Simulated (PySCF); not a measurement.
**A diatomic session: PbO, part 1 of 2**

Aim: find the lowest electronic state of PbO, scan its bond at several levels of theory, and get bond length, wavenumber and dissociation energy from each curve.

Method: Pb def2-SVP with ECP60, O def2-SVP, scalar-relativistic core potentials; program: PySCF 2.14.0.

**What was measured.**

Huber and Herzberg, Constants of Diatomic Molecules, 1979 reports, for the gas: bond length Re 1.92181 Å; harmonic wavenumber ωe 721 cm⁻¹.

How close the calculation comes is told below.

## (1) Set-up

The job is set up so:

- atoms: Pb, O
- charge: 0
- basis: Pb def2-SVP with ECP60, O def2-SVP
- Hamiltonian: scalar-relativistic core potentials
- basis functions: 40
- electrons treated: 30
- masses in u: 207.9766, 15.9949
- levels: PBE0, PBE, r²SCAN, M06-L, MN15, M06, CAM-B3LYP, HF, MP2, SCS-MP2, CCSD, CCSD(T)
- grid: 80 radial by 434 angular points
- occupations: held fixed by the projection of orbital angular momentum
- dissociation limit: Pb + O, each in its ground configuration
- starting distance in angstrom: 1.995
- values of 2S to try: 0, 2, 4

The run is started by

```
OMP_NUM_THREADS=1 python dia.py task.json out
```

After the search, every level is run at each distance in turn; below they are sorted by level.

## (2) Which determinant to follow

Unrestricted PBE0 solutions at 1.995 Å, counted from the lowest. The search isn't exhaustive.

```tsv
2Ms+1	unpaired	term	E (eV)	⟨S²⟩	⟨Lz²⟩	μ (D)
1	none	¹Σ⁺	0.00	0.00	0.00	-4.65
3	π ↑↑	not assigned	1.92	2.01	2.01	-2.16
3	π ↑↑	not assigned	2.19	2.00	2.00	-2.25
1	π ↑↓	not assigned	2.26	1.01	2.01	-2.30
3	σ ↑, π ↑	³Π	2.43	2.01	1.01	-3.37
1	σ ↓, π ↑	not assigned	2.59	1.02	1.00	-3.36
3	σ ↑, π ↑	³Π	4.81	2.01	1.02	-1.54
3	σ ↑↑	³Σ⁺	4.93	2.01	0.00	-2.26
1	σ ↓, π ↑	not assigned	4.99	1.01	1.01	-1.56
5	σ ↑, π ↑↑↑	⁵Π	5.48	6.01	1.00	-0.09
```

10 of 14 solutions are listed, lowest first.

A term symbol stands only where ⟨S²⟩ and ⟨Lz²⟩ are near those of a pure state. A positive dipole means Pb(−)O(+).

The most promising solutions are followed along the bond (rough minima from three points):

```tsv
2Ms+1	unpaired	R at minimum (Å)	energy at minimum (eV)
1	none	1.93	0.00
3	π ↑↑	not bracketed	≤ 1.70
5	σ ↑, π ↑↑↑	not bracketed	≤ 4.92
```

The search made 17 SCF attempts at the starting distance; with the short scans it took 6.5 s of wall time (1 thread of Intel Xeon Platinum 8488C (Sapphire Rapids), shared host).

## (3) PBE0 along the bond

State followed: ¹Σ⁺ (singlet), closed shell. The scan is laid around 1.932 Å.

The SCF at the reference distance, 1.932 Å, printed:

```text
******** <class 'pyscf.dft.uks_symm.SymAdaptedUKS'> ********
method = SymAdaptedUKS
initial guess = minao
damping factor = 0
level_shift factor = 0
DIIS = <class 'pyscf.scf.diis.CDIIS'>
diis_start_cycle = 1
diis_space = 10
diis_damp = 0
SCF conv_tol = 1e-09
SCF conv_tol_grad = None
SCF max_cycles = 60
direct_scf = False
max_memory 909 MB (current use 255 MB)
number electrons alpha = 15  beta = 15
XC library pyscf.dft.libxc version 7.0.0
    S. Lehtola, C. Steigemann, M. J.T. Oliveira, and M. A.L. Marques.,  SoftwareX 7, 1–5 (2018)
XC functionals = PBE0
    C. Adamo and V. Barone.,  J. Chem. Phys. 110, 6158 (1999)
    M. Ernzerhof and G. E. Scuseria.,  J. Chem. Phys. 110, 5029 (1999)
small_rho_cutoff = 0
Overwritten attributes  get_occ get_hcore get_k get_jk get_j  of <class 'pyscf.dft.uks_symm.SymAdaptedUKS'>
<class 'pyscf.dft.uks_symm.SymAdaptedUKS'> does not have attributes  refdm
Set gradient conv threshold to 3.16228e-05
init E= -267.943768807753
cycle= 1 E= -267.916714360084  delta_E= 0.0271  |g|= 0.0269  |ddm|= 0.0787
cycle= 2 E= -267.911919283044  delta_E= 0.0048  |g|= 0.105  |ddm|= 0.0982
cycle= 3 E= -267.917142754643  delta_E= -0.00522  |g|= 0.00592  |ddm|= 0.0714
cycle= 4 E= -267.917162913786  delta_E= -2.02e-05  |g|= 0.000893  |ddm|= 0.00917
cycle= 5 E= -267.917163293664  delta_E= -3.8e-07  |g|= 9.73e-05  |ddm|= 0.00121
cycle= 6 E= -267.917163299494  delta_E= -5.83e-09  |g|= 2.81e-05  |ddm|= 0.000234
cycle= 7 E= -267.917163299976  delta_E= -4.82e-10  |g|= 9.26e-06  |ddm|= 4.41e-05
Extra cycle  E= -267.917163299258  delta_E= 7.18e-10  |g|= 4.03e-05  |ddm|= 3.58e-05
converged SCF energy = -267.917163299258  <S^2> = 2.8421709e-14  2S+1 = 1
```

The curve and what changes along it:

```tsv
R (Å)	E (eV)	μ (D)	Mulliken charge of Pb (e)	Mayer bond order	⟨S²⟩	HOMO (eV)	LUMO (eV)
1.6615	1.8432	-2.95	0.64	2.07	0.00	-7.05	-1.50
1.7388	0.8159	-3.43	0.62	2.09	0.00	-7.16	-1.66
1.8161	0.2532	-3.85	0.60	2.12	0.00	-7.21	-1.82
1.8740	0.0549	-4.13	0.59	2.13	0.00	-7.22	-1.94
1.9320	0.0000	-4.39	0.58	2.15	0.00	-7.20	-2.06
1.9900	0.0554	-4.63	0.57	2.16	0.00	-7.04	-2.17
2.0672	0.2550	-4.93	0.55	2.18	0.00	-6.81	-2.32
2.1638	0.6416	-5.26	0.54	2.20	0.00	-6.56	-2.50
2.2798	1.2207	-5.61	0.52	2.22	0.00	-6.31	-2.71
2.4343	2.0673	-6.01	0.50	2.24	0.00	-6.05	-2.95
```

The fit gives Re = 1.929 Å, ωe = 778 cm⁻¹, ωexe = 2.52 cm⁻¹, αe = 0.00143 cm⁻¹, Be = 0.3049 cm⁻¹, De = 4.33 eV, μ = -4.38 D.

Orbitals nearest the gap at 1.932 Å:

```tsv
spin	orbital	ε (eV)	filled	made of
both	δ	-23.85	yes	Pb d 100 %
both	π	-23.60	yes	Pb d 100 %
both	π	-23.60	yes	Pb d 100 %
both	σ	-21.72	yes	O s 47 %, Pb d 46 %
both	σ	-13.07	yes	Pb s 80 %, O p 11 %
both	π	-7.24	yes	O p 77 %, Pb p 20 %
both	π	-7.24	yes	O p 77 %, Pb p 20 %
both	σ	-7.20	yes	O p 63 %, Pb p 25 %, Pb s 10 %
both	π	-2.06	no	Pb p 80 %, O p 18 %
both	π	-2.06	no	Pb p 80 %, O p 18 %
both	σ	0.78	no	Pb p 83 %, O p 11 %
```

Polarisability there: 43.6 bohr³ along the bond, 27.1 across it. Without diffuse functions these come out too small, above all across the bond.

## (4) Fields at the reference distance

The fields below are evaluated on a grid from the run's orbitals.

Frontier orbitals at PBE0, with the share of their density that lies nearest to each atom:

```tsv
orbital	energy (eV)	lies on
HOMO-1	-7.24	O2 84 %; Pb1 16 %
HOMO	-7.20	O2 66 %; Pb1 34 %
LUMO	-2.06	Pb1 77 %; O2 23 %
```

ELF in a plane through or near 2 of the atoms.

Ten even steps from '0' (0.00) to '9' (0.89):
```
0000000000000000000000000000
0000001111111000000000000000
0000123333222110000000000000
0012355544332222221100000000
0023566554333222332210000000
0156776644333334455422000000
0478876544433236677654100000
1699975456654237899876310000
2799975478787248878987410000
3899975572078349665998520000
3899975572078349665998520000
2799975478787248878987410000
1699975456654237899876310000
0478876544433236677654100000
0156776644333334455422000000
0023566554333222332210000000
0012355544332222221100000000
0000123333222110000000000000
0000001111111000000000000000
0000000000000000000000000000
```
The map spans 7.1 Å across and 5.2 Å up, centred on the molecule. Atoms in the plane (x, y in Å): Pb1 (-1.0, 0.0), O2 (1.0, 0.0).

On the surface of density 0.002 e/bohr³ the electrostatic potential runs, from the 1st to the 99th percentile, from -2.51 V near O2 to 1.85 V near Pb1.

Core electrons inside the core potentials are missing from the density.

## (5) Excited determinants

State 2: triplet, unpaired electrons π ↑↑, an excited solution.

The SCF at the reference distance, 1.932 Å, printed:

```text
******** <class 'pyscf.dft.uks_symm.SymAdaptedUKS'> ********
method = SymAdaptedUKS
initial guess = minao
damping factor = 0
level_shift factor = 0
DIIS = <class 'pyscf.scf.diis.CDIIS'>
diis_start_cycle = 1
diis_space = 10
diis_damp = 0
SCF conv_tol = 1e-09
SCF conv_tol_grad = None
SCF max_cycles = 60
direct_scf = False
max_memory 909 MB (current use 269 MB)
number electrons alpha = 16  beta = 14
XC library pyscf.dft.libxc version 7.0.0
    S. Lehtola, C. Steigemann, M. J.T. Oliveira, and M. A.L. Marques.,  SoftwareX 7, 1–5 (2018)
XC functionals = PBE0
    C. Adamo and V. Barone.,  J. Chem. Phys. 110, 6158 (1999)
    M. Ernzerhof and G. E. Scuseria.,  J. Chem. Phys. 110, 5029 (1999)
small_rho_cutoff = 0
Set gradient conv threshold to 3.16228e-05
init E= -267.85352109208
cycle= 1 E= -267.833042322905  delta_E= 0.0205  |g|= 0.0105  |ddm|= 0.0685
cycle= 2 E= -267.833077633346  delta_E= -3.53e-05  |g|= 0.00896  |ddm|= 0.0312
cycle= 3 E= -267.833114750965  delta_E= -3.71e-05  |g|= 0.00507  |ddm|= 0.0143
cycle= 4 E= -267.833125912951  delta_E= -1.12e-05  |g|= 0.000222  |ddm|= 0.00413
cycle= 5 E= -267.833125945321  delta_E= -3.24e-08  |g|= 5.73e-05  |ddm|= 0.00041
cycle= 6 E= -267.833125948031  delta_E= -2.71e-09  |g|= 1.6e-05  |ddm|= 0.000125
cycle= 7 E= -267.833125948641  delta_E= -6.1e-10  |g|= 4.79e-06  |ddm|= 5.2e-05
Extra cycle  E= -267.833125948672  delta_E= -3.17e-11  |g|= 4.85e-06  |ddm|= 1.17e-05
converged SCF energy = -267.833125948672  <S^2> = 2.0056145  2S+1 = 3.0037407
```

Re = 2.167 Å, ωe = 519 cm⁻¹; the determinant mixes terms (⟨S²⟩ = 2.01, ⟨Lz²⟩ = 2.01), so these belong to no real state. Its minimum lies 1.70 eV above that of the lowest state.

State 3: ⁵Π (quintet), unpaired electrons σ ↑, π ↑↑↑, an excited solution.

Output of the SCF at 1.932 Å:

```text
******** <class 'pyscf.dft.uks_symm.SymAdaptedUKS'> ********
method = SymAdaptedUKS
initial guess = minao
damping factor = 0
level_shift factor = 0
DIIS = <class 'pyscf.scf.diis.CDIIS'>
diis_start_cycle = 1
diis_space = 10
diis_damp = 0
SCF conv_tol = 1e-09
SCF conv_tol_grad = None
SCF max_cycles = 60
direct_scf = False
max_memory 909 MB (current use 270 MB)
number electrons alpha = 17  beta = 13
XC library pyscf.dft.libxc version 7.0.0
    S. Lehtola, C. Steigemann, M. J.T. Oliveira, and M. A.L. Marques.,  SoftwareX 7, 1–5 (2018)
XC functionals = PBE0
    C. Adamo and V. Barone.,  J. Chem. Phys. 110, 6158 (1999)
    M. Ernzerhof and G. E. Scuseria.,  J. Chem. Phys. 110, 5029 (1999)
small_rho_cutoff = 0
Set gradient conv threshold to 3.16228e-05
init E= -267.717741779469
cycle= 1 E= -267.699175504613  delta_E= 0.0186  |g|= 0.0169  |ddm|= 0.0697
cycle= 2 E= -267.699170344981  delta_E= 5.16e-06  |g|= 0.0176  |ddm|= 0.0308
cycle= 3 E= -267.69932134811  delta_E= -0.000151  |g|= 0.00509  |ddm|= 0.0268
cycle= 4 E= -267.699337532092  delta_E= -1.62e-05  |g|= 0.00123  |ddm|= 0.00676
cycle= 5 E= -267.699340088692  delta_E= -2.56e-06  |g|= 0.000112  |ddm|= 0.00562
cycle= 6 E= -267.699340105527  delta_E= -1.68e-08  |g|= 1.49e-05  |ddm|= 0.000461
cycle= 7 E= -267.699340105689  delta_E= -1.62e-10  |g|= 6.26e-06  |ddm|= 2.91e-05
Extra cycle  E= -267.699340105684  delta_E= 5.17e-12  |g|= 7.86e-06  |ddm|= 1.7e-05
converged SCF energy = -267.699340105684  <S^2> = 6.0100421  2S+1 = 5.0040152
```

No constants are quoted: no minimum is bracketed among the points kept.

Energy (eV) from the lowest point of the lowest state:

```tsv
R (Å)	lowest	state 2	state 3
1.661	1.843	5.940	9.573
1.739	0.816	4.361	8.066
1.816	0.253	3.271	6.989
1.874	0.055	2.698	6.391
1.932	0.000	2.287	5.927
1.990	0.055	2.006	5.568
2.067	0.255	1.790	5.212
2.164	0.642	1.704	4.906
2.280	1.221	1.784	4.672
2.434	2.067	2.065	4.494
```

## (6) PBE

Log of the SCF at 1.932 Å:

```text
******** <class 'pyscf.dft.uks_symm.SymAdaptedUKS'> ********
method = SymAdaptedUKS
initial guess = minao
damping factor = 0
level_shift factor = 0
DIIS = <class 'pyscf.scf.diis.CDIIS'>
diis_start_cycle = 1
diis_space = 10
diis_damp = 0
SCF conv_tol = 1e-09
SCF conv_tol_grad = None
SCF max_cycles = 60
direct_scf = False
max_memory 909 MB (current use 270 MB)
number electrons alpha = 15  beta = 15
XC library pyscf.dft.libxc version 7.0.0
    S. Lehtola, C. Steigemann, M. J.T. Oliveira, and M. A.L. Marques.,  SoftwareX 7, 1–5 (2018)
XC functionals = PBE
    J. P. Perdew, K. Burke, and M. Ernzerhof.,  Phys. Rev. Lett. 77, 3865 (1996)
    J. P. Perdew, K. Burke, and M. Ernzerhof.,  Phys. Rev. Lett. 78, 1396 (1997)
    J. P. Perdew, K. Burke, and M. Ernzerhof.,  Phys. Rev. Lett. 77, 3865 (1996)
    J. P. Perdew, K. Burke, and M. Ernzerhof.,  Phys. Rev. Lett. 78, 1396 (1997)
small_rho_cutoff = 0
Set gradient conv threshold to 3.16228e-05
init E= -267.967498550804
cycle= 1 E= -267.947231373954  delta_E= 0.0203  |g|= 0.213  |ddm|= 0.235
cycle= 2 E= -267.558729278007  delta_E= 0.389  |g|= 0.887  |ddm|= 0.845
cycle= 3 E= -267.965992066351  delta_E= -0.407  |g|= 0.0806  |ddm|= 0.638
cycle= 4 E= -267.969282569377  delta_E= -0.00329  |g|= 0.0369  |ddm|= 0.102
cycle= 5 E= -267.969942438639  delta_E= -0.00066  |g|= 0.00952  |ddm|= 0.0217
cycle= 6 E= -267.969986235041  delta_E= -4.38e-05  |g|= 0.00164  |ddm|= 0.00574
cycle= 7 E= -267.969987470939  delta_E= -1.24e-06  |g|= 0.000304  |ddm|= 0.000946
cycle= 8 E= -267.969987514942  delta_E= -4.4e-08  |g|= 6.7e-06  |ddm|= 0.000211
cycle= 9 E= -267.969987514958  delta_E= -1.6e-11  |g|= 1.61e-06  |ddm|= 8.13e-06
Extra cycle  E= -267.969987514898  delta_E= 5.95e-11  |g|= 1.14e-05  |ddm|= 8.57e-06
converged SCF energy = -267.969987514898  <S^2> = 2.1316282e-14  2S+1 = 1
```

Re = 1.965 Å, ωe = 716 cm⁻¹, ωexe = 2.61 cm⁻¹, αe = 0.00151 cm⁻¹, Be = 0.2941 cm⁻¹, De = 5.35 eV, μ = -3.91 D. 6 s of CPU time for 12 points, integrals apart.

## (7) r²SCAN (meta-GGA)

Output of the SCF at 1.932 Å:

```text
******** <class 'pyscf.dft.uks_symm.SymAdaptedUKS'> ********
method = SymAdaptedUKS
initial guess = minao
damping factor = 0
level_shift factor = 0
DIIS = <class 'pyscf.scf.diis.CDIIS'>
diis_start_cycle = 1
diis_space = 10
diis_damp = 0
SCF conv_tol = 1e-09
SCF conv_tol_grad = None
SCF max_cycles = 60
direct_scf = False
max_memory 909 MB (current use 270 MB)
number electrons alpha = 15  beta = 15
XC library pyscf.dft.libxc version 7.0.0
    S. Lehtola, C. Steigemann, M. J.T. Oliveira, and M. A.L. Marques.,  SoftwareX 7, 1–5 (2018)
XC functionals = R2SCAN
    J. W. Furness, A. D. Kaplan, J. Ning, J. P. Perdew, and J. Sun.,  J. Phys. Chem. Lett. 11, 8208-8215 (2020)
    J. W. Furness, A. D. Kaplan, J. Ning, J. P. Perdew, and J. Sun.,  J. Phys. Chem. Lett. 11, 9248-9248 (2020)
    J. W. Furness, A. D. Kaplan, J. Ning, J. P. Perdew, and J. Sun.,  J. Phys. Chem. Lett. 11, 8208-8215 (2020)
    J. W. Furness, A. D. Kaplan, J. Ning, J. P. Perdew, and J. Sun.,  J. Phys. Chem. Lett. 11, 9248-9248 (2020)
small_rho_cutoff = 0
Set gradient conv threshold to 3.16228e-05
init E= -268.056870190745
cycle= 1 E= -268.055406609631  delta_E= 0.00146  |g|= 0.064  |ddm|= 0.0957
cycle= 2 E= -267.994942130681  delta_E= 0.0605  |g|= 0.352  |ddm|= 0.315
cycle= 3 E= -268.057441749315  delta_E= -0.0625  |g|= 0.0176  |ddm|= 0.249
cycle= 4 E= -268.057624672584  delta_E= -0.000183  |g|= 0.00341  |ddm|= 0.0192
cycle= 5 E= -268.057630493167  delta_E= -5.82e-06  |g|= 0.000865  |ddm|= 0.00213
cycle= 6 E= -268.057630867233  delta_E= -3.74e-07  |g|= 0.000118  |ddm|= 0.000588
cycle= 7 E= -268.057630874039  delta_E= -6.81e-09  |g|= 1.64e-05  |ddm|= 7.62e-05
cycle= 8 E= -268.057630874167  delta_E= -1.28e-10  |g|= 2.95e-06  |ddm|= 1.53e-05
Extra cycle  E= -268.057630873993  delta_E= 1.74e-10  |g|= 1.92e-05  |ddm|= 1.57e-05
converged SCF energy = -268.057630873993  <S^2> = 2.4868996e-14  2S+1 = 1
```

Re = 1.943 Å, ωe = 754 cm⁻¹, ωexe = 2.62 cm⁻¹, αe = 0.00148 cm⁻¹, Be = 0.3005 cm⁻¹, De = 4.67 eV, μ = -4.18 D. 7.5 s of CPU time for 12 points, integrals apart.

## (8) M06-L (meta-GGA)

Output of the SCF at 1.932 Å:

```text
******** <class 'pyscf.dft.uks_symm.SymAdaptedUKS'> ********
method = SymAdaptedUKS
initial guess = minao
damping factor = 0
level_shift factor = 0
DIIS = <class 'pyscf.scf.diis.CDIIS'>
diis_start_cycle = 1
diis_space = 10
diis_damp = 0
SCF conv_tol = 1e-09
SCF conv_tol_grad = None
SCF max_cycles = 60
direct_scf = False
max_memory 909 MB (current use 278 MB)
number electrons alpha = 15  beta = 15
XC library pyscf.dft.libxc version 7.0.0
    S. Lehtola, C. Steigemann, M. J.T. Oliveira, and M. A.L. Marques.,  SoftwareX 7, 1–5 (2018)
XC functionals = M06L
    Y. Zhao and D. G. Truhlar.,  J. Chem. Phys. 125, 194101 (2006)
    Y. Zhao and D. G. Truhlar.,  J. Chem. Phys. 125, 194101 (2006)
    Y. Zhao and D. G. Truhlar.,  Theor. Chem. Acc. 120, 215 (2008)
small_rho_cutoff = 0
Set gradient conv threshold to 3.16228e-05
init E= -268.117533189352
cycle= 1 E= -268.11857344692  delta_E= -0.00104  |g|= 0.0368  |ddm|= 0.113
cycle= 2 E= -268.089989478994  delta_E= 0.0286  |g|= 0.248  |ddm|= 0.19
cycle= 3 E= -268.119141487631  delta_E= -0.0292  |g|= 0.00811  |ddm|= 0.175
cycle= 4 E= -268.119178024326  delta_E= -3.65e-05  |g|= 0.0019  |ddm|= 0.0111
cycle= 5 E= -268.119179369678  delta_E= -1.35e-06  |g|= 0.000789  |ddm|= 0.00141
cycle= 6 E= -268.119179704704  delta_E= -3.35e-07  |g|= 7.66e-05  |ddm|= 0.000715
cycle= 7 E= -268.119179707841  delta_E= -3.14e-09  |g|= 2.72e-05  |ddm|= 7.86e-05
cycle= 8 E= -268.11917970822  delta_E= -3.78e-10  |g|= 1.56e-06  |ddm|= 2.09e-05
Extra cycle  E= -268.11917970817  delta_E= 4.93e-11  |g|= 1.01e-05  |ddm|= 8.47e-06
converged SCF energy = -268.11917970817  <S^2> = 2.4868996e-14  2S+1 = 1
```

Re = 1.954 Å, ωe = 740 cm⁻¹, ωexe = 2.68 cm⁻¹, αe = 0.00151 cm⁻¹, Be = 0.2974 cm⁻¹, De = 5.11 eV, μ = -4.42 D.

## (9) MN15

Log of the SCF at 1.932 Å:

```text
******** <class 'pyscf.dft.uks_symm.SymAdaptedUKS'> ********
method = SymAdaptedUKS
initial guess = minao
damping factor = 0
level_shift factor = 0
DIIS = <class 'pyscf.scf.diis.CDIIS'>
diis_start_cycle = 1
diis_space = 10
diis_damp = 0
SCF conv_tol = 1e-09
SCF conv_tol_grad = None
SCF max_cycles = 60
direct_scf = False
max_memory 909 MB (current use 278 MB)
number electrons alpha = 15  beta = 15
XC library pyscf.dft.libxc version 7.0.0
    S. Lehtola, C. Steigemann, M. J.T. Oliveira, and M. A.L. Marques.,  SoftwareX 7, 1–5 (2018)
XC functionals = MN15
    H. S. Yu, X. He, S. L. Li, and D. G. Truhlar.,  Chem. Sci. 7, 5032-5051 (2016)
    H. S. Yu, X. He, S. L. Li, and D. G. Truhlar.,  Chem. Sci. 7, 5032-5051 (2016)
small_rho_cutoff = 0
Set gradient conv threshold to 3.16228e-05
init E= -267.533973606312
cycle= 1 E= -267.537721254274  delta_E= -0.00375  |g|= 0.0556  |ddm|= 0.116
cycle= 2 E= -267.529644269428  delta_E= 0.00808  |g|= 0.145  |ddm|= 0.158
cycle= 3 E= -267.538373845279  delta_E= -0.00873  |g|= 0.034  |ddm|= 0.118
cycle= 4 E= -267.538880564369  delta_E= -0.000507  |g|= 0.00165  |ddm|= 0.0247
cycle= 5 E= -267.538882165159  delta_E= -1.6e-06  |g|= 0.000435  |ddm|= 0.00242
cycle= 6 E= -267.538882286815  delta_E= -1.22e-07  |g|= 0.000108  |ddm|= 0.000633
cycle= 7 E= -267.538882297627  delta_E= -1.08e-08  |g|= 1.02e-05  |ddm|= 0.000258
cycle= 8 E= -267.538882297825  delta_E= -1.98e-10  |g|= 1.12e-05  |ddm|= 4.7e-05
Extra cycle  E= -267.538882297141  delta_E= 6.83e-10  |g|= 4.08e-05  |ddm|= 3.62e-05
converged SCF energy = -267.538882297141  <S^2> = 2.4868996e-14  2S+1 = 1
```

Re = 1.918 Å, ωe = 796 cm⁻¹, ωexe = 2.50 cm⁻¹, αe = 0.00141 cm⁻¹, Be = 0.3085 cm⁻¹, De = 4.37 eV, μ = -4.33 D. 7.1 s of CPU time for 12 points, integrals apart.

## (10) M06 (hybrid meta-GGA)

Log of the SCF at 1.932 Å:

```text
******** <class 'pyscf.dft.uks_symm.SymAdaptedUKS'> ********
method = SymAdaptedUKS
initial guess = minao
damping factor = 0
level_shift factor = 0
DIIS = <class 'pyscf.scf.diis.CDIIS'>
diis_start_cycle = 1
diis_space = 10
diis_damp = 0
SCF conv_tol = 1e-09
SCF conv_tol_grad = None
SCF max_cycles = 60
direct_scf = False
max_memory 909 MB (current use 278 MB)
number electrons alpha = 15  beta = 15
XC library pyscf.dft.libxc version 7.0.0
    S. Lehtola, C. Steigemann, M. J.T. Oliveira, and M. A.L. Marques.,  SoftwareX 7, 1–5 (2018)
XC functionals = M06
    Y. Zhao and D. G. Truhlar.,  Theor. Chem. Acc. 120, 215 (2008)
    Y. Zhao and D. G. Truhlar.,  Theor. Chem. Acc. 120, 215 (2008)
small_rho_cutoff = 0
Set gradient conv threshold to 3.16228e-05
init E= -268.00205154453
cycle= 1 E= -267.999460106841  delta_E= 0.00259  |g|= 0.094  |ddm|= 0.152
cycle= 2 E= -267.88305580623  delta_E= 0.116  |g|= 0.514  |ddm|= 0.398
cycle= 3 E= -268.003710540095  delta_E= -0.121  |g|= 0.0101  |ddm|= 0.329
cycle= 4 E= -268.003740442642  delta_E= -2.99e-05  |g|= 0.00499  |ddm|= 0.00712
cycle= 5 E= -268.003751271842  delta_E= -1.08e-05  |g|= 0.00143  |ddm|= 0.00371
cycle= 6 E= -268.003752265845  delta_E= -9.94e-07  |g|= 0.000178  |ddm|= 0.00134
cycle= 7 E= -268.003752284249  delta_E= -1.84e-08  |g|= 1.67e-05  |ddm|= 0.000171
cycle= 8 E= -268.003752284396  delta_E= -1.47e-10  |g|= 3.54e-06  |ddm|= 1.64e-05
Extra cycle  E= -268.0037522843  delta_E= 9.61e-11  |g|= 1.48e-05  |ddm|= 1.33e-05
converged SCF energy = -268.0037522843  <S^2> = 2.4868996e-14  2S+1 = 1
```

Re = 1.938 Å, ωe = 765 cm⁻¹, ωexe = 2.59 cm⁻¹, αe = 0.00147 cm⁻¹, Be = 0.3022 cm⁻¹, De = 5.07 eV, μ = -4.63 D.

## (11) CAM-B3LYP (range-separated hybrid)

Log of the SCF at 1.932 Å:

```text
******** <class 'pyscf.dft.uks_symm.SymAdaptedUKS'> ********
method = SymAdaptedUKS
initial guess = minao
damping factor = 0
level_shift factor = 0
DIIS = <class 'pyscf.scf.diis.CDIIS'>
diis_start_cycle = 1
diis_space = 10
diis_damp = 0
SCF conv_tol = 1e-09
SCF conv_tol_grad = None
SCF max_cycles = 60
direct_scf = False
max_memory 909 MB (current use 278 MB)
number electrons alpha = 15  beta = 15
XC library pyscf.dft.libxc version 7.0.0
    S. Lehtola, C. Steigemann, M. J.T. Oliveira, and M. A.L. Marques.,  SoftwareX 7, 1–5 (2018)
XC functionals = CAMB3LYP
    T. Yanai, D. P. Tew, and N. C. Handy.,  Chem. Phys. Lett. 393, 51 (2004)
small_rho_cutoff = 0
Set gradient conv threshold to 3.16228e-05
init E= -267.939844862514
cycle= 1 E= -267.939748580299  delta_E= 9.63e-05  |g|= 0.0362  |ddm|= 0.0614
cycle= 2 E= -267.934999690102  delta_E= 0.00475  |g|= 0.111  |ddm|= 0.0954
cycle= 3 E= -267.94030760448  delta_E= -0.00531  |g|= 0.00185  |ddm|= 0.0729
cycle= 4 E= -267.940309463294  delta_E= -1.86e-06  |g|= 0.000302  |ddm|= 0.00249
cycle= 5 E= -267.940309555361  delta_E= -9.21e-08  |g|= 0.000114  |ddm|= 0.000675
cycle= 6 E= -267.940309565622  delta_E= -1.03e-08  |g|= 1.72e-05  |ddm|= 0.000189
cycle= 7 E= -267.940309566527  delta_E= -9.05e-10  |g|= 1.11e-05  |ddm|= 8.38e-05
Extra cycle  E= -267.940309566157  delta_E= 3.7e-10  |g|= 3.15e-05  |ddm|= 3.1e-05
converged SCF energy = -267.940309566157  <S^2> = 1.9539925e-14  2S+1 = 1
```

Re = 1.918 Å, ωe = 801 cm⁻¹, ωexe = 2.42 cm⁻¹, αe = 0.00139 cm⁻¹, Be = 0.3084 cm⁻¹, De = 4.43 eV, μ = -4.39 D. 7.7 s of CPU time for 12 points, integrals apart.

(Continued in part 2 of 2.)
